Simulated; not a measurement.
# La3In: response to strain

Aim: deform La3In (equal xx and yy strain of +1 %) and compute stress, forces and field gradients with LAPW, PAW and all-electron datasets made for the crystal.

Program: an electronic-structure code. Level of theory: DFT PBEsol, scalar-relativistic. These are calculated values, not measurements.

### 1 The system as given

The structure is cubic, space group Pm-3m (No. 221). The conventional cell has a = 5.085 Å, b = 5.085 Å, c = 5.085 Å, α = 90.00°, β = 90.00°, γ = 90.00°. Around La (site symmetry 4/mmm) lie 8 La at 3.60 Å and 4 In at 3.60 Å. In (site symmetry m-3m) is surrounded by 12 La at 3.60 Å.

As a file:

```xyz
4
Lattice="5.0854 0.0000 0.0000 0.0000 5.0854 0.0000 0.0000 0.0000 5.0854" Properties=species:S:1:pos:R:3 pbc="T T T"
La    0.0000    2.5427    2.5427
La    2.5427    0.0000    2.5427
La    2.5427    2.5427    0.0000
In    0.0000    0.0000    0.0000
```

Atoms are numbered in the order of the input: La1, La2, La3, In4.

### 2 After the deformation

Space group Pm-3m before, P4/mmm after.

### 3 Full-potential LAPW

input.yaml reads:

```yaml
crystal:
  lattice:
    - [5.136254, 0.0, 0.0]
    - [0.0, 5.136254, 0.0]
    - [0.0, 0.0, 5.0854]
  atoms:
    - { symbol: La, position: [0.0, 0.5, 0.5] }
    - { symbol: La, position: [0.5, 0.0, 0.5] }
    - { symbol: La, position: [0.5, 0.5, 0.0] }
    - { symbol: In, position: [0.0, 0.0, 0.0] }
kpoints:
  mp_grid: { grid: [7, 7, 7] }
  band_path:
    path:
      - [0.0, 0.0, 0.0]
      - [0.0, 0.5, 0.0]
      - [0.5, 0.5, 0.0]
      - [0.0, 0.0, 0.0]
      - [0.0, 0.0, 0.5]
      - [0.0, 0.5, 0.5]
      - [0.5, 0.5, 0.5]
      - [0.0, 0.0, 0.5]
      - [0.0, 0.5, 0.0]
    npoints: 5
scf:
  occupations: { method: fermi_dirac, width: 0.05 }
hamiltonian:
  xc: pbesol
  pseudopotentials: { kind: all_electron, lapw: { basis_error: 0.001 } }
output:
  forces: true
  stress: true
  eigenvalues: true
```

Started as:

```bash
$ dft run input.yaml --threads 1 --pin off --max-ram 4096MiB --backend cpu --events-out ev --progress --plain --runs-dir out
```

The log of the run, shortened:

```text
LAPW: plane waves up to 5.875 Å⁻¹, error target 1.0e-3 eV per atom; small_component_spin mean_spin; In in spheres of 1.830 Å, 21 of its electrons in bands, Dirac shells []; La in spheres of 1.784 Å, 27 of its electrons in bands, Dirac shells []
[...]
Pseudopotentials: kind: all_electron
Pseudopotential: La, LAPW, valence charge 27, Koelling and Harmon's equation, gaussian nucleus
Pseudopotential: In, LAPW, valence charge 21, Koelling and Harmon's equation, gaussian nucleus
Functional definition: PBEsol
[...]
Crystal: 4 atoms, lattice volume = 134.158 Å³
Basis set: ecut = 131.4948204959176 eV, 461 PW (Γ), exchange–correlation at level 2
Bands: 62, of which v1, the nominal top of the filled ones, is band 51 counted from 1 (50 counted from 0)
Symmetry: 16 space group operations
Space group: P4/mmm (ITA 123), of the structure as read, at distance tolerance 5.1e-5 Å
k-points: 40 of 343
[...]
SCF iter   1: F=—  HF=-853033.238567 eV  |F-HF|=—  |Δ(HF+E_count)|=         —  Δρ=8.77e-3  dr2=4.65e-1  ethr=4.56e-4  ⟨swp⟩=3.1  Hψ=15944  notcnv=0
[...]
the basis was enlarged: its passes take 268.6 KiB over the memory plan, 1 of 1 planned eigensolver slots
[...]
SCF iter  11: F=-853032.996995 eV  HF=-853032.996995 eV  |F-HF|=2.14e-8  |Δ(HF+E_count)|=   2.57e-7  Δρ=2.62e-6  dr2=2.37e-8  ethr=2.42e-11  ⟨swp⟩=3.0  Hψ=13443  notcnv=0
[...]
NSCF: frozen V_eff on 41 k-points
SCF converged after 11 iterations
Free energy (F): -853032.996995 eV
[...]
E sigma→0 (E₀):  -853032.972993 eV
Entropy (-TS):   -0.048006 eV (-12.001 meV/atom)
Fermi energy:    14.057041 eV
[...]
--- Forces (eV/Å), atoms counted from 1 ---
  atom   1  La    -0.00000000     0.00000000     0.00000000
  atom   2  La     0.00000000     0.00000000     0.00000000
  atom   3  La    -0.00000000    -0.00000000     0.00000000
  atom   4  In     0.00000000     0.00000000     0.00000000
[...]
--- Stress (GPa, compression-positive) ---
       -3.344757       0.000000       0.000000
        0.000000      -3.344757       0.000000
        0.000000       0.000000      -3.091202
  P = ⅓ Tr σ = -3.2602 GPa (-32.602 kbar)
--- Band table (eV; the first three rows and the last of 40) ---
[...]
```

Wall time 23 s (1 thread of AMD EPYC 9R45 (Zen 5), shared host); peak memory 0.57 GiB.

This run gives: pressure -3.26 GPa; no gap.

### 4 PAW with frozen cores

input.yaml reads:

```yaml
crystal:
  lattice:
    - [5.136254, 0.0, 0.0]
    - [0.0, 5.136254, 0.0]
    - [0.0, 0.0, 5.0854]
  atoms:
    - { symbol: La, position: [0.0, 0.5, 0.5] }
    - { symbol: La, position: [0.5, 0.0, 0.5] }
    - { symbol: La, position: [0.5, 0.5, 0.0] }
    - { symbol: In, position: [0.0, 0.0, 0.0] }
kpoints:
  mp_grid: { grid: [7, 7, 7] }
scf:
  occupations: { method: fermi_dirac, width: 0.05 }
hamiltonian:
  xc: pbesol
  pseudopotentials: { kind: paw }
output:
  forces: true
  stress: true
  eigenvalues: true
  efg: { contact_densities: true }
```

Started as:

```bash
$ dft run input.yaml --threads 1 --pin off --max-ram 4096MiB --backend cpu --events-out ev --progress --plain --runs-dir out
```

The log of the run, shortened:

```text
In, La: output.efg is read without spin–orbit coupling, which moves field gradients at and beside such atoms by some per cent and up to a factor of two; PAW files take it under magnetization.noncollinear and magnetization.spin_orbit
[...]
Pseudopotentials: kind: paw
Pseudopotential: La, paw, valence charge 11, recommended cutoff 420 eV (normal)
Pseudopotential: In, paw, valence charge 13, recommended cutoff 420 eV (normal)
[... 1 set-up line as earlier in the session ...]
[...]
Crystal: 4 atoms, lattice volume = 134.158 Å³
Basis set: ecut = 420 eV, 2577 PW (Γ), exchange–correlation on 72×72×72 points (8 copies of the dense FFT grid, shifted against one another)
Bands: 28, of which v1, the nominal top of the filled ones, is band 23 counted from 1 (22 counted from 0)
[... 2 set-up lines as earlier in the session ...]
k-points: 40 of 343
[...]
--- Stress (GPa, compression-positive) ---
       -3.372320       0.000000       0.000000
        0.000000      -3.372320       0.000000
        0.000000       0.000000      -3.118387
  P = ⅓ Tr σ = -3.2877 GPa (-32.877 kbar)
--- PAW observables at the nuclei: V_zz in 10²¹ V/m², potentials from the cell's mean, atoms counted from 1 ---
  atom   1  La V_zz =   +12.435649   η = 0.0370   by run symmetry: allowed
            electrostatic potential = -9876.166360 V   contact ρ = 2244056.417061 e/Å³
  atom   2  La V_zz =   +12.435649   η = 0.0370   by run symmetry: allowed
            electrostatic potential = -9876.166360 V   contact ρ = 2244056.417061 e/Å³
  atom   3  La V_zz =   +11.496676   η = 0.0000   by run symmetry: allowed
            electrostatic potential = -9876.168480 V   contact ρ = 2244056.377207 e/Å³
  atom   4  In V_zz =    -0.368559   η = 0.0000   by run symmetry: allowed
            electrostatic potential = -7941.466159 V   contact ρ = 1131379.692621 e/Å³
--- Band table (eV; the first three rows and the last of 40) ---
[...]
```

Run time: 5.4 s. Hardware: 1 thread of AMD EPYC 9R45 (Zen 5), shared host; peak memory 0.58 GiB.

This run gives: pressure -3.29 GPa; no gap; Vzz La1 12.44 (η = 0.04), La3 11.50 (η = 0.00), In4 -0.37 (η = 0.00) (10²¹ V/m²).

### 5 All-electron PAW on datasets made for the crystal

input.yaml: that of step 4 with these lines changed.

```diff
@@ -16,3 +16,3 @@
   xc: pbesol
-  pseudopotentials: { kind: paw }
+  pseudopotentials: { kind: all_electron, datasets: crystal }
 output:
```

Started as:

```bash
$ dft run input.yaml --threads 1 --pin off --max-ram 4096MiB --backend cpu --events-out ev --progress --plain --runs-dir out
```

The log of the run, shortened:

```text
[...]
band count auto-derived: 61 (N_el = 46.0; filled up to band 23; 28 by the electrons, moments and atoms)
In, La: output.efg is read without spin–orbit coupling, which moves field gradients at and beside such atoms by some per cent and up to a factor of two; PAW files take it under magnetization.noncollinear and magnetization.spin_orbit
[...]
[... 1 set-up line as earlier in the session ...]
Pseudopotential: La, paw, valence charge 11, recommended cutoff 260 eV (normal), Koelling and Harmon's equation, gaussian nucleus
Pseudopotential: In, paw, valence charge 13, recommended cutoff 260 eV (normal), Koelling and Harmon's equation, gaussian nucleus
[... 1 set-up line as earlier in the session ...]
[...]
Crystal: 4 atoms, lattice volume = 134.158 Å³
Basis set: ecut = 260 eV, 1301 PW (Γ), exchange–correlation on 60×60×54 points (8 copies of the dense FFT grid, shifted against one another)
[...]
--- Stress (GPa, compression-positive) ---
       -3.345069       0.000000       0.000000
        0.000000      -3.345069       0.000000
        0.000000       0.000000      -3.091542
  P = ⅓ Tr σ = -3.2606 GPa (-32.606 kbar)
--- PAW observables at the nuclei: V_zz in 10²¹ V/m², potentials from the cell's mean, atoms counted from 1 ---
  atom   1  La V_zz =   +12.461172   η = 0.0372   by run symmetry: allowed
            electrostatic potential = -9874.068849 V   contact ρ = 2243604.949861 e/Å³
  atom   2  La V_zz =   +12.461172   η = 0.0372   by run symmetry: allowed
            electrostatic potential = -9874.068849 V   contact ρ = 2243604.949866 e/Å³
  atom   3  La V_zz =   +11.509495   η = 0.0000   by run symmetry: allowed
            electrostatic potential = -9874.068456 V   contact ρ = 2243604.915377 e/Å³
  atom   4  In V_zz =    -0.371526   η = 0.0000   by run symmetry: allowed
            electrostatic potential = -7939.605921 V   contact ρ = 1131309.795782 e/Å³
--- Band table (eV; the first three rows and the last of 40) ---
[...]
```

It took 18 s on 1 thread of AMD EPYC 9R45 (Zen 5), shared host; peak memory 0.97 GiB.

Read from it: pressure -3.26 GPa; no gap; Vzz La1 12.46 (η = 0.04), La3 11.51 (η = 0.00), In4 -0.37 (η = 0.00) (10²¹ V/m²).

### 6 Side by side

Stress (GPa, compression positive):

```
          method     xx     yy     zz    yz    xz    xy
            LAPW  -3.34  -3.34  -3.09  0.00  0.00  0.00
             PAW  -3.37  -3.37  -3.12  0.00  0.00  0.00
crystal datasets  -3.35  -3.35  -3.09  0.00  0.00  0.00
```

| method | pressure (GPa) | Vzz La1 (10²¹ V/m²) | Vzz La3 (10²¹ V/m²) | Vzz In4 (10²¹ V/m²) | SCF cycles, by the record's count |
| --- | --- | --- | --- | --- | --- |
| LAPW | -3.26 | – | – | – | 11 |
| PAW | -3.29 | 12.44 | 11.50 | -0.37 | 7 |
| crystal datasets | -3.26 | 12.46 | 11.51 | -0.37 | 9 |

### 7 Outcome

```
                                 quantity                                              value
                                 pressure  LAPW -3.26, PAW -3.29, crystal datasets -3.26 GPa
largest shear or deviatoric stress (LAPW)                                           0.17 GPa
```

In words: The largest part of the stress beyond the pressure is 0.17 GPa in size, in the zz component; the atoms are carried along and not relaxed. No run of the undeformed cell stands beside it, so pressure and stress hold what the given cell had before the change, as far as its symmetry allows. PAW: stress within 0.03 GPa of LAPW. Crystal datasets: stress within 0.01 GPa of LAPW. Spin-orbit coupling is left out, though the cell holds La; in elements this heavy it can shift bands and gaps by tenths of an eV.
